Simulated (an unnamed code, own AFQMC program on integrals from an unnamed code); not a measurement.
# WN2 (triplet): quantum Monte Carlo beside coupled cluster, def2-SVP, part 2 of 2

unnamed code, Gaussian basis, and an in-house AFQMC program on its integrals; all values are calculated; def2-SVP, frozen cores.

## Step 8: B2PLYP (unrestricted)

The input, in.yaml:

```yaml
crystal:
  periodic: [false, false, false]
  atoms:
    - {symbol: W, position_ang: [0.000000, 0.139145, -0.057727]}
    - {symbol: N, position_ang: [0.000000, -1.180739, -1.064829]}
    - {symbol: N, position_ang: [0.000000, -0.645561, 1.822504]}
basis:
  gaussian: {orbitals: def2-SVP}
magnetization: {spin_polarized: true, initial_magnetization: 2}
hamiltonian: {xc: {name: B2PLYP}}
correlation: {electrons: outside_noble_gas}
```

The run is started by

```
$ dft run in.yaml --threads 1 --pin off --events-out ev --progress --plain --max-ram 5632MiB --backend cpu
```

The log of the run, cut to the lines that bear on the results:

```text
Functional definition: B2PLYP
  name "B2PLYP"
  cite "Grimme, J. Chem. Phys. 124, 034108 (2006) doi:10.1063/1.2148954"
  cite "Becke, Phys. Rev. A 38, 3098 (1988) doi:10.1103/PhysRevA.38.3098"
  cite "Lee, Yang & Parr, Phys. Rev. B 37, 785 (1988) doi:10.1103/PhysRevB.37.785"
[...]
597 factors; integrals over basis functions are off by at most 1.0e-3 eV
[...]
mean field -4785.42265425 eV, -175.8610388679 hartree, gradient 3.0e-6 eV, S^2 2.705812; 13 other end points of the search recorded, 0 dependent functions left out
6 core orbitals not correlated: weight in the atoms' cores, before any rotation towards them, 0.988 or more for the frozen orbitals, at most 0.008 for the correlated occupied ones
reference -4785.42278938 eV, -175.8610438335 hartree; 9, 7 occupied and 45, 47 virtual orbitals, 597 factors
second order -18.24055048 eV of doubles, -0.00000000 eV of singles
Total energy: -4790.34773801 eV, -176.0420323574 hartree
```

It took 18 s on 1 thread of AMD EPYC 7R13 (Zen 3), shared host; peak memory 1.6 GiB.

From the report: ⟨S²⟩ of the determinant 2.706 (pure triplet: 2.00). The determinant is far from a pure spin state, so its energy mixes those of several spin states (harmless only where they are near-degenerate, as at dissociation).

## Step 9: CCSDT(Q) on UHF

in.yaml: that of step 8 with these lines changed.

```diff
@@ -9,3 +9,2 @@
 magnetization: {spin_polarized: true, initial_magnetization: 2}
-hamiltonian: {xc: {name: B2PLYP}}
-correlation: {electrons: outside_noble_gas}
+correlation: {method: ccsdt_q, electrons: outside_noble_gas}
```

The run is started by

```
$ dft run in.yaml --threads 1 --pin off --events-out ev --progress --plain --max-ram 16896MiB --backend cuda --devices 0, --max-vram 18GiB
```

The log of the run, cut to the lines that bear on the results:

```text
Functional definition: HF
  name "HF"
  cite "Fock, Z. Phys. 61, 126 (1930) doi:10.1007/BF01340294"
  parent pbe
[...]
1144 factors; integrals over basis functions are off by at most 1.4e-7 eV
[...]
mean field -4763.05053824 eV, -175.0388787688 hartree, gradient 2.7e-6 eV, S^2 3.396634; 36 other end points of the search recorded, 0 dependent functions left out
determinant -4763.05053824 eV, -175.0388787688 hartree, with singles and doubles -4775.65601282 eV, -175.5021214153 hartree
determinant -4762.87199354 eV, -175.0323173719 hartree, with singles and doubles -4775.44303167 eV, -175.4942945022 hartree
determinant -4762.16799788 eV, -175.0064460087 hartree, with singles and doubles -4774.31021870 eV, -175.4526643936 hartree
determinant -4762.13344722 eV, -175.0051762955 hartree, with singles and doubles -4774.28820150 eV, -175.4518552762 hartree
[...]
determinant -4763.05053824 eV, -175.0388787688 hartree, with singles and doubles -4775.82320665 eV, -175.5082656752 hartree
determinant -4762.87199354 eV, -175.0323173719 hartree, with singles and doubles -4775.66086670 eV, -175.5022997920 hartree
determinant -4761.46974542 eV, -174.9807857042 hartree, with singles and doubles -4775.72512300 eV, -175.5046611676 hartree
6 core orbitals not correlated: weight in the atoms' cores, before any rotation towards them, 0.980 or more for the frozen orbitals, at most 0.015 for the correlated occupied ones
reference -4763.05053824 eV, -175.0388787688 hartree; 9, 7 occupied and 45, 47 virtual orbitals, 1144 factors
second order -11.50203716 eV of doubles, -0.00000000 eV of singles
cycle   1  -10.82381122 eV  change    6.8e-1 eV  update   2.3e-1
[...]
cycle  38  -13.82787288 eV  change   -2.2e-9 eV  update   8.1e-7
perturbative correction -0.22460986 eV, -0.0082542601 hartree
Total energy: -4777.10302098 eV, -175.5552979845 hartree
```

Wall time 38 s (1 × NVIDIA H100 80GB HBM3 with 1 thread of AMD EPYC 7R13 (Zen 3), shared host); peak host memory 1.6 GiB.

From the report: ⟨S²⟩ of the determinant 3.397 (pure triplet: 2.00); correlation -14.0525 eV; T1 0.123; largest double amplitude 0.24. The determinant is far from a pure spin state, so its energy mixes those of several spin states (harmless only where they are near-degenerate, as at dissociation).

## Step 10: CCSD(T) on UHF

in.yaml: that of step 9 with these lines changed.

```diff
@@ -7,4 +7,4 @@
 basis:
-  gaussian: {orbitals: def2-SVP}
+  gaussian: {orbitals: def2-TZVPP}
 magnetization: {spin_polarized: true, initial_magnetization: 2}
-correlation: {method: ccsdt_q, electrons: outside_noble_gas}
+correlation: {method: ccsd_t, electrons: outside_noble_gas}
```

The command is unchanged.

The log of the run, cut to the lines that bear on the results:

```text
Functional definition: HF
  name "HF"
  cite "Fock, Z. Phys. 61, 126 (1930) doi:10.1007/BF01340294"
  parent pbe
[...]
771 factors; integrals over basis functions are off by at most 7.8e-4 eV
[...]
mean field -4767.22835783 eV, -175.1924108067 hartree, gradient 2.5e-6 eV, S^2 3.341120; 44 other end points of the search recorded, 0 dependent functions left out
determinant -4767.22835783 eV, -175.1924108067 hartree, with singles and doubles -4782.24093545 eV, -175.7441128586 hartree
determinant -4767.12896119 eV, -175.1887580478 hartree, with singles and doubles -4781.97119669 eV, -175.7342001420 hartree
determinant -4766.53611771 eV, -175.1669714515 hartree, with singles and doubles -4780.97042000 eV, -175.6974222768 hartree
determinant -4766.41116247 eV, -175.1623794311 hartree, with singles and doubles -4780.20331818 eV, -175.6692318051 hartree
[...]
determinant -4767.22835783 eV, -175.1924108067 hartree, with singles and doubles -4782.30507348 eV, -175.7464698876 hartree
determinant -4767.12896119 eV, -175.1887580478 hartree, with singles and doubles -4782.13198822 eV, -175.7401091215 hartree
determinant -4765.74365744 eV, -175.1378490738 hartree, with singles and doubles -4782.36998726 eV, -175.7488554251 hartree
6 core orbitals not correlated: weight in the atoms' cores, before any rotation towards them, 0.980 or more for the frozen orbitals, at most 0.015 for the correlated occupied ones
reference -4767.22835783 eV, -175.1924108067 hartree; 9, 7 occupied and 103, 105 virtual orbitals, 771 factors
second order -14.17573707 eV of doubles, -0.00000000 eV of singles
cycle   1  -15.07671628 eV  change   -6.2e-7 eV  update   5.1e-6
perturbative correction -1.19321614 eV, -0.0438498842 hartree
WARN: the results are in doubt because among natural orbitals full CI differs from the method by -0.100 eV
Total energy: -4783.49829024 eV, -175.7903197946 hartree
In doubt: among natural orbitals full CI differs from the method by -0.100 eV
```

Wall time 30 s (1 × NVIDIA H100 80GB HBM3 with 1 thread of AMD EPYC 7R13 (Zen 3), shared host); peak host memory 1.6 GiB.

From the report: ⟨S²⟩ of the determinant 3.341 (pure triplet: 2.00); correlation -16.2699 eV; T1 0.097; largest double amplitude 0.12. The determinant is far from a pure spin state, so its energy mixes those of several spin states (harmless only where they are near-degenerate, as at dissociation). The program marks this result as in doubt; its last lines say why.

## Step 11: Phaseless AFQMC, single-determinant trial on UHF


The run is started by

```
$ afqmc ham --method phaseless --trial hf --walkers 4000 --populations 20 --least-time 40 --time-step 0.005 --steps-per-block 20 --equilibration-blocks 160 --max-blocks 4000 --target-error 0.0012000000000000001 --factor-cut 1e-05 --start spin_pure --seed 5384 --taylor-order 6
```

The log of the run:

```text
orbitals 54  electrons 9 7  factors 455 of 597
reference energy -175.03887321 Eh
CCSD correlation -0.46938844 Eh in 27 cycles, weight of the determinant in the CISD state 0.5583
energy of the start -175.067098 Eh
 block  time / (1/Eh)  mean weight  energy / Eh
     1     0.100  1.0020  -175.178345
     2     0.200  1.0033  -175.262968
     3     0.300  1.0029  -175.322485
     4     0.400  1.0033  -175.370720
     5     0.500  1.0027  -175.403295
     6     0.600  1.0022  -175.427967
     7     0.700  1.0024  -175.449126
     8     0.800  1.0018  -175.466229
     9     0.900  1.0017  -175.487107
    10     1.000  1.0013  -175.494918
    13     1.300  1.0009  -175.519163
    19     1.900  1.0002  -175.527556
    25     2.500  0.9999  -175.537665
    31     3.100  1.0004  -175.542938
    37     3.700  0.9998  -175.542262
    43     4.300  1.0001  -175.541023
    49     4.900  0.9999  -175.563927
    55     5.500  1.0002  -175.541722
    61     6.100  1.0006  -175.550501
    67     6.700  1.0000  -175.550004
    73     7.300  1.0000  -175.545694
    79     7.900  0.9999  -175.557757
    85     8.500  0.9997  -175.542792
    91     9.100  0.9994  -175.544724
    97     9.700  0.9994  -175.536416
   103    10.300  0.9999  -175.544687
   109    10.900  0.9997  -175.532939
   115    11.500  1.0004  -175.556926
   121    12.100  0.9998  -175.541974
   127    12.700  1.0000  -175.545298
   133    13.300  1.0002  -175.558722
   139    13.900  1.0006  -175.559527
   145    14.500  0.9998  -175.551083
   151    15.100  0.9997  -175.542836
   157    15.700  0.9999  -175.553199
   163    16.300  0.9998  -175.547609
   169    16.900  0.9999  -175.548678
   175    17.500  0.9995  -175.533860
   181    18.100  0.9997  -175.548804
   187    18.700  0.9996  -175.543796
   193    19.300  1.0002  -175.548400
   199    19.900  1.0003  -175.564351
   205    20.500  0.9994  -175.568474
   211    21.100  1.0009  -175.556186
   217    21.700  0.9998  -175.543425
   223    22.300  0.9994  -175.546199
   229    22.900  1.0002  -175.552439
   235    23.500  1.0003  -175.556106
error from the spread of 20 populations
energy -175.551774 +/- 0.002675 Eh
```

Hardware: 1 × NVIDIA H100 80GB HBM3 with 2 threads of AMD EPYC 7R13 (Zen 3), shared host.

Energy -4777.0071 ± 0.0728 eV. Caveats: constraint bias not in the error; error above the target; large difference.

## Step 12: AFQMC on the ladder

On the UHF determinant, counted from CCSDT(Q) (a yardstick, not exact):

| level | energy (eV) | from CCSDT(Q) (meV) | statistical error (meV) |
| --- | --- | --- | --- |
| HF | -4763.0504 | +14052.6 |  |
| MP2 | -4774.5524 | +2550.6 |  |
| CCSD | -4775.8231 | +1279.9 |  |
| CCSD(T) | -4776.6764 | +426.6 |  |
| CCSDT(Q) | -4777.1030 | 0.0 |  |
| Phaseless AFQMC, single-determinant trial, step 0.005, 4000 walkers | -4777.0071 | +95.9 | 72.8 |

The functionals' totals stand on their own zeros and serve differences with other points: PBE -4797.036 eV; r2SCAN -4798.084 eV; PBE0 -4794.558 eV; B3LYP -4799.129 eV; wB97M-V -4794.436 eV; B2PLYP -4790.348 eV.

## Step 13: Outcome

This closing draws on all 2 parts.

```
                                                      quantity             value
                                  CCSD(T) on UHF from CCSDT(Q)        +426.6 meV
Phaseless AFQMC, single-determinant trial on UHF from CCSDT(Q)  +95.9 ± 72.8 meV
```

In words: Error bars are statistical and leave out the constraint, the time step and what remains of the start. W carries a core potential, and spin-orbit coupling is left out.
